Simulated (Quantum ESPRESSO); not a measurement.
# AgRh (P-6m2) in Quantum ESPRESSO: a series of runs

Runs on AgRh. Level: LDA. Tasks: single point, equation of state.

Everything below comes from runs of Quantum ESPRESSO 7.5. Logs are shortened: lines on timing, memory, paths and dates and some standing lists are left out, and cuts for length are marked.

## 1. Starting point

Symmetry: P-6m2, No. 187, hexagonal system. Conventional cell: a = 2.778 Å, b = 2.778 Å, c = 4.809 Å, α = 90.00°, β = 90.00°, γ = 120.00°. Ag (site symmetry -6m2) is surrounded by 6 Ag at 2.78 Å and 6 Rh at 2.89 Å. Around Rh (site symmetry -6m2) lie 6 Rh at 2.78 Å and 6 Ag at 2.89 Å.

The cell comes from a database or a generator and needn't be the stable form of this composition.

## 2. Single point, LDA, 15.10 Å³/atom

Contents of pw.in:

```
&CONTROL
  calculation = 'scf'
  prefix = 'pwscf'
  outdir = './tmp'
  pseudo_dir = './pseudo'
  tprnfor = .true.
  tstress = .true.
  disk_io = 'nowf'
/
&SYSTEM
  ibrav = 0
  nat = 2
  ntyp = 2
  ecutwfc = 56
  ecutrho = 448
  nbnd = 25
  occupations = 'smearing'
  smearing = 'fd'
  degauss = 0.00367493
/
&ELECTRONS
  conv_thr = 4d-10
  electron_maxstep = 120
  mixing_beta = 0.5
/
ATOMIC_SPECIES
Ag   107.8682 ag_lda_v1.4.uspp.F.UPF
Rh   102.9055 rh_lda_v1.4.uspp.F.UPF
CELL_PARAMETERS angstrom
   2.7208868163    0.0000000000    0.0000000000
  -1.3604434081    2.3563571037    0.0000000000
   0.0000000000    0.0000000000    4.7104397215
ATOMIC_POSITIONS crystal
Ag     0.0000000000    0.0000000000    0.5000000000
Rh     0.6666666667    0.3333333333    0.0000000000
K_POINTS automatic
11 11 6 0 0 0
```

Potentials or basis: GBRV 1.5 LDA.

Command:

```bash
$ OMP_NUM_THREADS=1 mpirun -n 2 pw.x -nk 2 -in pw.in > pw.out
```

pw.out:

```text
This program is part of the open-source Quantum ESPRESSO suite
     for quantum simulation of materials; please cite
[... 13 lines left out ...]
     --------------------
     sticks:   dense  smooth     PW     G-vecs:    dense   smooth      PW
     Sum         823     421    121                32609    11587    1979

     Using Slab Decomposition

     bravais-lattice index     =            0
     lattice parameter (alat)  =       5.1417  a.u.
     unit-cell volume          =     203.8026 (a.u.)^3
     number of atoms/cell      =            2
     number of atomic types    =            2
     number of electrons       =        34.00
     number of Kohn-Sham states=           25
     kinetic-energy cutoff     =      56.0000  Ry
     charge density cutoff     =     448.0000  Ry
     scf convergence threshold =      4.0E-10
     mixing beta               =       0.5000
     number of iterations used =            8  plain     mixing
     Exchange-correlation=  SLA  PZ   NOGX NOGC
                           (   1   1   0   0   0   0   0)

     celldm(1)=   5.141731  celldm(2)=   0.000000  celldm(3)=   0.000000
     celldm(4)=   0.000000  celldm(5)=   0.000000  celldm(6)=   0.000000

     crystal axes: (cart. coord. in units of alat)
               a(1) = (   1.000000   0.000000   0.000000 )
               a(2) = (  -0.500000   0.866025   0.000000 )
               a(3) = (   0.000000   0.000000   1.731215 )

     reciprocal axes: (cart. coord. in units 2 pi/alat)
               b(1) = (  1.000000  0.577350 -0.000000 )
               b(2) = (  0.000000  1.154701  0.000000 )
               b(3) = (  0.000000 -0.000000  0.577629 )

     PseudoPot. # 1 for Ag read from file:
     ag_lda_v1.4.uspp.F.UPF
     Pseudo is Ultrasoft + core correction, Zval = 19.0
     Generated by new atomic code, or converted to UPF format
     Using radial grid of  887 points,  6 beta functions with:
                l(1) =   0
                l(2) =   0
                l(3) =   1
                l(4) =   1
                l(5) =   2
                l(6) =   2
     Q(r) pseudized with  6 coefficients,  rinner =    1.300   1.300   1.300
                                                       1.300   1.300

     PseudoPot. # 2 for Rh read from file:
     rh_lda_v1.4.uspp.F.UPF
     Pseudo is Ultrasoft + core correction, Zval = 15.0
     Generated by new atomic code, or converted to UPF format
     Using radial grid of  969 points,  7 beta functions with:
                l(1) =   0
                l(2) =   0
                l(3) =   1
                l(4) =   1
                l(5) =   2
                l(6) =   2
                l(7) =   2
     Q(r) pseudized with  8 coefficients,  rinner =    1.200   1.200   1.200
                                                       1.200   1.200

     atomic species   valence    mass     pseudopotential
     Ag               19.00   107.86820     Ag( 1.00)
     Rh               15.00   102.90550     Rh( 1.00)

     12 Sym. Ops. (no inversion) found

   Cartesian axes

     site n.     atom                  positions (alat units)
         1        Ag     tau(   1) = (   0.0000000   0.0000000   0.8656074  )
         2        Rh     tau(   2) = (   0.5000000   0.2886751   0.0000000  )

     number of k points=    64  Fermi-Dirac smearing, width (Ry)=  0.0037
                       cart. coord. in units 2pi/alat
        k(    1) = (   0.0000000   0.0000000   0.0000000), wk =   0.0027548
        k(    2) = (   0.0000000   0.0000000   0.0962715), wk =   0.0055096
        k(    3) = (   0.0000000   0.0000000   0.1925430), wk =   0.0055096
        k(    4) = (   0.0000000   0.0000000  -0.2888145), wk =   0.0027548
        k(    5) = (   0.0000000   0.1049728   0.0000000), wk =   0.0165289
        k(    6) = (   0.0000000   0.1049728   0.0962715), wk =   0.0330579
[... 56 lines left out ...]
        k(   63) = (   0.2727273   0.5773503   0.1925430), wk =   0.0330579
        k(   64) = (   0.2727273   0.5773503  -0.2888145), wk =   0.0165289

     Dense  grid:    32609 G-vectors     FFT dimensions: (  36,  36,  60)

     Smooth grid:    11587 G-vectors     FFT dimensions: (  25,  25,  45)

     Initial potential from superposition of free atoms

     starting charge      32.9999, renormalised to      34.0000

     negative rho (up, down):  5.204E-02 0.000E+00
     Starting wfcs are   25 randomized atomic wfcs

     Self-consistent Calculation

     iteration #  1     ecut=    56.00 Ry     beta= 0.50
     Davidson diagonalization with overlap
     ethr =  1.00E-02,  avg # of iterations =  4.9

     negative rho (up, down):  5.058E-02 0.000E+00

     total energy              =    -463.77103569 Ry
     estimated scf accuracy    <       5.80439280 Ry

     iteration #  2     ecut=    56.00 Ry     beta= 0.50
     Davidson diagonalization with overlap
     ethr =  1.00E-02,  avg # of iterations =  2.3

     negative rho (up, down):  5.369E-02 0.000E+00

     total energy              =    -464.74250611 Ry
     estimated scf accuracy    <      19.02820260 Ry

     iteration #  3     ecut=    56.00 Ry     beta= 0.50
     Davidson diagonalization with overlap
     ethr =  1.00E-02,  avg # of iterations =  2.1

     negative rho (up, down):  5.297E-02 0.000E+00

     total energy              =    -466.98128774 Ry
     estimated scf accuracy    <       0.49282868 Ry

     iteration #  4     ecut=    56.00 Ry     beta= 0.50
     Davidson diagonalization with overlap
     ethr =  1.45E-03,  avg # of iterations =  2.0

     negative rho (up, down):  5.300E-02 0.000E+00

     total energy              =    -467.00618969 Ry
     estimated scf accuracy    <       0.14654216 Ry

     iteration #  5     ecut=    56.00 Ry     beta= 0.50
     Davidson diagonalization with overlap
     ethr =  4.31E-04,  avg # of iterations =  1.4

     negative rho (up, down):  5.297E-02 0.000E+00

     total energy              =    -467.01547070 Ry
     estimated scf accuracy    <       0.01359176 Ry

     iteration #  6     ecut=    56.00 Ry     beta= 0.50
     Davidson diagonalization with overlap
     ethr =  4.00E-05,  avg # of iterations =  2.1

     negative rho (up, down):  5.290E-02 0.000E+00

     total energy              =    -467.01371710 Ry
     estimated scf accuracy    <       0.00542998 Ry

[... 29 lines left out ...]
     ethr =  2.05E-09,  avg # of iterations =  1.5

     negative rho (up, down):  5.286E-02 0.000E+00

     total energy              =    -467.01479363 Ry
     estimated scf accuracy    <       0.00000005 Ry

     iteration # 11     ecut=    56.00 Ry     beta= 0.50
     Davidson diagonalization with overlap
     ethr =  1.41E-10,  avg # of iterations =  1.5

     negative rho (up, down):  5.286E-02 0.000E+00

     total energy              =    -467.01479364 Ry
     estimated scf accuracy    <          1.3E-09 Ry

     iteration # 12     ecut=    56.00 Ry     beta= 0.50
     Davidson diagonalization with overlap
     ethr =  3.69E-12,  avg # of iterations =  2.6

     negative rho (up, down):  5.286E-02 0.000E+00

     total energy              =    -467.01479364 Ry
     estimated scf accuracy    <          5.6E-10 Ry

     iteration # 13     ecut=    56.00 Ry     beta= 0.50
     Davidson diagonalization with overlap
     ethr =  1.65E-12,  avg # of iterations =  1.0

     negative rho (up, down):  5.286E-02 0.000E+00

     End of self-consistent calculation

          k = 0.0000 0.0000 0.0000 (  1449 PWs)   bands (ev):

   -72.7121 -36.2523 -36.1410 -36.1410 -26.8920 -26.8363 -26.8363  11.0591
    12.6395  14.3326  14.3326  15.2517  15.6374  15.6374  16.8036  16.8036
    18.7551  18.9283  18.9283  24.4824  35.9763  36.5816  38.2586  40.9048
    40.9048

          k = 0.0000 0.0000 0.0963 (  1425 PWs)   bands (ev):

   -72.7121 -36.2518 -36.1409 -36.1409 -26.8932 -26.8363 -26.8363  11.2620
    12.6943  14.3213  14.3213  15.1652  15.6076  15.6076  16.8649  16.8649
    17.8697  18.9199  18.9199  25.7510  35.2835  36.8061  37.8847  40.6216
    40.6216

          k = 0.0000 0.0000 0.1925 (  1449 PWs)   bands (ev):

   -72.7121 -36.2510 -36.1410 -36.1410 -26.8956 -26.8364 -26.8364  11.7477
    12.8853  14.3004  14.3004  14.8449  15.5488  15.5488  16.5237  16.9902
    16.9902  18.8971  18.8971  28.3592  33.8877  36.4093  37.1258  40.4133
    40.4133

          k = 0.0000 0.0000-0.2888 (  1438 PWs)   bands (ev):

   -72.7121 -36.2505 -36.1409 -36.1409 -26.8968 -26.8364 -26.8364  12.0309
    13.1545  14.2909  14.2909  14.4157  15.5199  15.5199  16.0143  17.0546
    17.0546  18.8824  18.8824  30.8272  31.8485  36.2271  36.6780  40.4858
    40.4859

          k = 0.0000 0.1050 0.0000 (  1445 PWs)   bands (ev):

   -72.7099 -36.2496 -36.1611 -36.1460 -26.8867 -26.8770 -26.8460  11.3340
    12.8107  14.2140  14.4905  15.3535  15.4158  15.5809  16.6764  17.0088
    17.7610  18.9118  20.3057  24.4947  35.9311  36.9591  37.8084  39.2556
    39.8875

          k = 0.0000 0.1050 0.0963 (  1428 PWs)   bands (ev):

   -72.7099 -36.2492 -36.1611 -36.1459 -26.8878 -26.8770 -26.8460  11.5316
    12.8684  14.2101  14.4784  15.2732  15.3212  15.5683  16.7281  17.0576
    17.5009  18.8942  19.6314  25.8614  35.4821  36.8727  37.6868  39.1394
    39.3288

          k = 0.0000 0.1050 0.1925 (  1434 PWs)   bands (ev):

   -72.7099 -36.2484 -36.1611 -36.1459 -26.8900 -26.8770 -26.8461  12.0056
    13.0681  14.2008  14.4568  14.8849  15.1589  15.5386  16.6251  17.0704
    17.1641  18.8514  19.0188  28.5309  34.1490  36.4612  37.0060  38.9117
    39.6321

          k = 0.0000 0.1050-0.2888 (  1436 PWs)   bands (ev):

   -72.7099 -36.2480 -36.1611 -36.1459 -26.8911 -26.8770 -26.8461  12.2821
    13.3677  14.1640  14.4056  14.4471  15.0973  15.5220  16.3835  17.0804
    17.2221  18.8257  18.8615  31.0875  31.9854  36.4066  36.5060  39.0544
    39.9495

          k = 0.0000 0.2099 0.0000 (  1431 PWs)   bands (ev):

   -72.7040 -36.2425 -36.2149 -36.1593 -26.9853 -26.8726 -26.8720  12.0685
    13.1742  14.0614  14.6902  14.9329  15.4329  15.7133  16.5837  17.0239
    17.5908  18.8665  22.0445  24.5651  33.7134  36.9537  37.6495  37.6591
    38.1415

          k = 0.0000 0.2099 0.0963 (  1435 PWs)   bands (ev):

   -72.7040 -36.2422 -36.2150 -36.1593 -26.9853 -26.8733 -26.8720  12.2319
    13.2345  14.0645  14.6372  14.9177  15.4538  15.5533  16.5629  17.1087
    17.6178  18.8256  20.8303  26.2366  33.8576  36.7660  37.1807  37.2130
    38.4688
[... 332 lines left out ...]
   -72.6825 -36.3463 -36.2693 -36.2169 -27.2447 -27.0905 -26.8209  13.3819
    13.6582  14.1102  14.2481  14.6362  16.0578  16.6631  17.4580  17.7199
    18.3346  21.9402  25.6031  26.8174  27.2890  30.3025  31.7472  32.6812
    35.5037

          k = 0.2727 0.4724 0.1925 (  1454 PWs)   bands (ev):

   -72.6825 -36.3465 -36.2694 -36.2171 -27.2443 -27.0904 -26.8204  13.3558
    13.6994  14.0297  14.3394  14.6226  15.9587  16.9474  17.0701  17.6787
    18.6882  22.1457  24.3778  27.5368  27.5662  30.0366  30.3126  33.7081
    36.7707

          k = 0.2727 0.4724-0.2888 (  1452 PWs)   bands (ev):

   -72.6825 -36.3465 -36.2694 -36.2172 -27.2441 -27.0904 -26.8202  13.3525
    13.6395  14.1205  14.3746  14.5759  15.9826  16.7749  17.0347  17.7464
    18.9041  22.2682  23.7405  28.0812  28.2248  29.1596  29.5512  35.4976
    35.9770

          k = 0.2727 0.5774 0.0000 (  1446 PWs)   bands (ev):

   -72.6811 -36.3400 -36.2918 -36.2151 -27.2322 -27.1355 -26.8176  13.4174
    13.6397  14.2411  14.2956  14.4913  16.2906  16.5247  17.6256  17.8752
    18.2016  23.4326  24.1188  25.9671  30.0041  30.2782  31.7368  32.0126
    33.5721

          k = 0.2727 0.5774 0.0963 (  1449 PWs)   bands (ev):

   -72.6811 -36.3401 -36.2918 -36.2152 -27.2321 -27.1355 -26.8173  13.4345
    13.7125  14.0855  14.3098  14.5358  16.1531  16.7435  17.4793  17.7519
    18.3576  23.6670  24.1733  26.2062  28.9743  29.0977  31.3864  33.3668
    33.6307

          k = 0.2727 0.5774 0.1925 (  1460 PWs)   bands (ev):

   -72.6811 -36.3403 -36.2919 -36.2155 -27.2318 -27.1353 -26.8167  13.4583
    13.8351  13.9937  14.2006  14.6085  16.0763  16.9360  17.0812  17.6717
    18.6737  23.8633  24.6517  26.7494  27.6291  28.0030  29.9437  35.3548
    35.6012

          k = 0.2727 0.5774-0.2888 (  1458 PWs)   bands (ev):

   -72.6811 -36.3403 -36.2920 -36.2156 -27.2316 -27.1352 -26.8164  13.4737
    13.7905  14.1001  14.1372  14.6235  16.1019  16.6711  17.1760  17.6313
    18.8401  23.8219  25.3622  26.2615  27.5186  27.9121  29.0126  36.4787
    36.9707

     the Fermi energy is    18.7812 ev

!    total energy              =    -467.01479364 Ry
     estimated scf accuracy    <          4.3E-11 Ry
     smearing contrib. (-TS)   =      -0.00175078 Ry
     internal energy E=F+TS    =    -467.01304286 Ry

     The total energy is F=E-TS. E is the sum of the following terms:
     one-electron contribution =    -146.37247186 Ry
     hartree contribution      =      96.66940308 Ry
     xc contribution           =     -58.42888475 Ry
     ewald contribution        =    -358.88108934 Ry

     convergence has been achieved in  13 iterations

     negative rho (up, down):  5.286E-02 0.000E+00

     Forces acting on atoms (cartesian axes, Ry/au):

     atom    1 type  1   force =     0.00000000    0.00000000    0.00000000
     atom    2 type  2   force =     0.00000000    0.00000000    0.00000000

     Total force =     0.000000     Total SCF correction =     0.000000

     Computing stress (Cartesian axis) and pressure

     negative rho (up, down):  5.286E-02 0.000E+00
          total   stress  (Ry/bohr**3)                   (kbar)     P=      -62.03
  -0.00038838   0.00000000   0.00000000          -57.13        0.00        0.00
   0.00000000  -0.00038838   0.00000000            0.00      -57.13        0.00
   0.00000000  -0.00000000  -0.00048826            0.00       -0.00      -71.83

=------------------------------------------------------------------------------=
   JOB DONE.
=------------------------------------------------------------------------------=
```

Run time: 55 s. Hardware: 2 MPI ranks of AMD EPYC, shared host; peak memory 0.3 GiB.

What came out:

* Free energy: -6354.0600 eV
* Pressure: -6.2 GPa
* Band gap on the k mesh: none (metal or under the smearing width)

## 3. Single point, LDA, 15.42 Å³/atom

Edit pw.in of step 2 so:

```diff
@@ -29,5 +29,5 @@
 CELL_PARAMETERS angstrom
-   2.7208868163    0.0000000000    0.0000000000
-  -1.3604434081    2.3563571037    0.0000000000
-   0.0000000000    0.0000000000    4.7104397215
+   2.7400486223    0.0000000000    0.0000000000
+  -1.3700243112    2.3729517146    0.0000000000
+   0.0000000000    0.0000000000    4.7436129252
 ATOMIC_POSITIONS crystal
```

Potentials or basis: GBRV 1.5 LDA.

Command:

```bash
$ OMP_NUM_THREADS=1 mpirun -n 2 pw.x -nk 2 -in pw.in > pw.out
```

Run time: 56 s. Hardware: 2 MPI ranks of AMD EPYC, shared host; peak memory 0.3 GiB.

The run converged. Its results:

```yaml
Free_energy: -6354.0292 eV
Pressure: -9.8 GPa
Band_gap_on_the_k_mesh: none (metal or under the smearing width)
```

## 4. Single point, LDA, 15.74 Å³/atom

Edit pw.in of step 3 so:

```diff
@@ -29,5 +29,5 @@
 CELL_PARAMETERS angstrom
-   2.7400486223    0.0000000000    0.0000000000
-  -1.3700243112    2.3729517146    0.0000000000
-   0.0000000000    0.0000000000    4.7436129252
+   2.7589461066    0.0000000000    0.0000000000
+  -1.3794730533    2.3893174160    0.0000000000
+   0.0000000000    0.0000000000    4.7763285309
 ATOMIC_POSITIONS crystal
```

Command:

```bash
$ OMP_NUM_THREADS=1 mpirun -n 2 pw.x -nk 2 -in pw.in > pw.out
```

It took 63 s on 2 MPI ranks of AMD EPYC, shared host; peak memory 0.3 GiB.

It converged, with:

```
Free energy            : -6353.9851 eV
Pressure               : -12.9 GPa
Band gap on the k mesh : none (metal or under the smearing width)
```

## 5. Single point, LDA, 16.06 Å³/atom

Edit pw.in of step 4 so:

```diff
@@ -29,5 +29,5 @@
 CELL_PARAMETERS angstrom
-   2.7589461066    0.0000000000    0.0000000000
-  -1.3794730533    2.3893174160    0.0000000000
-   0.0000000000    0.0000000000    4.7763285309
+   2.7775881998    0.0000000000    0.0000000000
+  -1.3887940999    2.4054619423    0.0000000000
+   0.0000000000    0.0000000000    4.8086020000
 ATOMIC_POSITIONS crystal
```

Command:

```bash
$ OMP_NUM_THREADS=1 mpirun -n 2 pw.x -nk 2 -in pw.in > pw.out
```

Wall time 60 s (2 MPI ranks of AMD EPYC, shared host); peak memory 0.32 GiB.

It converged, with:

| Property | Result |
| --- | --- |
| Free energy | -6353.9293 eV |
| Pressure | -15.6 GPa |
| Band gap on the k mesh | none (metal or under the smearing width) |

## 6. Single point, LDA, 16.39 Å³/atom

Edit pw.in of step 5 so:

```diff
@@ -29,5 +29,5 @@
 CELL_PARAMETERS angstrom
-   2.7775881998    0.0000000000    0.0000000000
-  -1.3887940999    2.4054619423    0.0000000000
-   0.0000000000    0.0000000000    4.8086020000
+   2.7959833597    0.0000000000    0.0000000000
+  -1.3979916799    2.4213926181    0.0000000000
+   0.0000000000    0.0000000000    4.8404479744
 ATOMIC_POSITIONS crystal
```

Potentials or basis: GBRV 1.5 LDA.

Command:

```bash
$ OMP_NUM_THREADS=1 mpirun -n 2 pw.x -nk 2 -in pw.in > pw.out
```

Wall time 73 s (2 MPI ranks of AMD EPYC, shared host); peak memory 0.32 GiB.

The run converged. Its results:

```yaml
Free_energy: -6353.8635 eV
Pressure: -17.9 GPa
Band_gap_on_the_k_mesh: none (metal or under the smearing width)
```

## 7. Single point, LDA, 16.71 Å³/atom

Edit pw.in of step 6 so:

```diff
@@ -29,5 +29,5 @@
 CELL_PARAMETERS angstrom
-   2.7959833597    0.0000000000    0.0000000000
-  -1.3979916799    2.4213926181    0.0000000000
-   0.0000000000    0.0000000000    4.8404479744
+   2.8141396046    0.0000000000    0.0000000000
+  -1.4070698023    2.4371163874    0.0000000000
+   0.0000000000    0.0000000000    4.8718803355
 ATOMIC_POSITIONS crystal
```

Command:

```bash
$ OMP_NUM_THREADS=1 mpirun -n 2 pw.x -nk 2 -in pw.in > pw.out
```

It took 75 s on 2 MPI ranks of AMD EPYC, shared host; peak memory 0.32 GiB.

Results (log left out):

```yaml
Free_energy: -6353.7890 eV
Pressure: -19.9 GPa
Band_gap_on_the_k_mesh: none (metal or under the smearing width)
```

## 8. Single point, LDA, 17.03 Å³/atom

Edit pw.in of step 7 so:

```diff
@@ -29,5 +29,5 @@
 CELL_PARAMETERS angstrom
-   2.8141396046    0.0000000000    0.0000000000
-  -1.4070698023    2.4371163874    0.0000000000
-   0.0000000000    0.0000000000    4.8718803355
+   2.8320645439    0.0000000000    0.0000000000
+  -1.4160322720    2.4526398402    0.0000000000
+   0.0000000000    0.0000000000    4.9029122571
 ATOMIC_POSITIONS crystal
```

Command:

```bash
$ OMP_NUM_THREADS=1 mpirun -n 2 pw.x -nk 2 -in pw.in > pw.out
```

It took 77 s on 2 MPI ranks of AMD EPYC, shared host; peak memory 0.34 GiB.

It converged, with:

```
Free energy            : -6353.7071 eV
Pressure               : -21.6 GPa
Band gap on the k mesh : none (metal or under the smearing width)
```

## 9. Equation of state, LDA

Potentials or basis: GBRV 1.5 LDA.

No new run: the results of the series are fitted here.

Results:

```yaml
Equilibrium_volume: "14.66 Å³/atom (rough: see the caveat)"
Bulk_modulus_at_fixed_shape_and_positions: 212 GPa (rough)
```

Energy against volume, from the lowest point:
| volume (Å³/atom) | energy (meV/atom) |
| --- | --- |
| 15.100 | 0.00 |
| 15.421 | 15.37 |
| 15.743 | 37.45 |
| 16.064 | 65.32 |
| 16.385 | 98.21 |
| 16.707 | 135.46 |
| 17.028 | 176.44 |

Caveat: the minimum lies near or beyond the end of the volumes run; the cell was scaled at fixed shape and fractional positions, which overstates the stiffness of a crystal with free parameters, most of all of layers and chains.

## 10. The reference run

An earlier run on the cell as given: functional PBE; potentials or basis SSSP 1.3 efficiency PBE; cutoff 816 eV; density cutoff 3265 eV; k mesh 11 × 11 × 6; occupations fermi-dirac, width 0.05 eV; no spin polarisation.

- Pressure: -2.7 GPa
- Band gap on the k mesh: none (metal or under the smearing width)
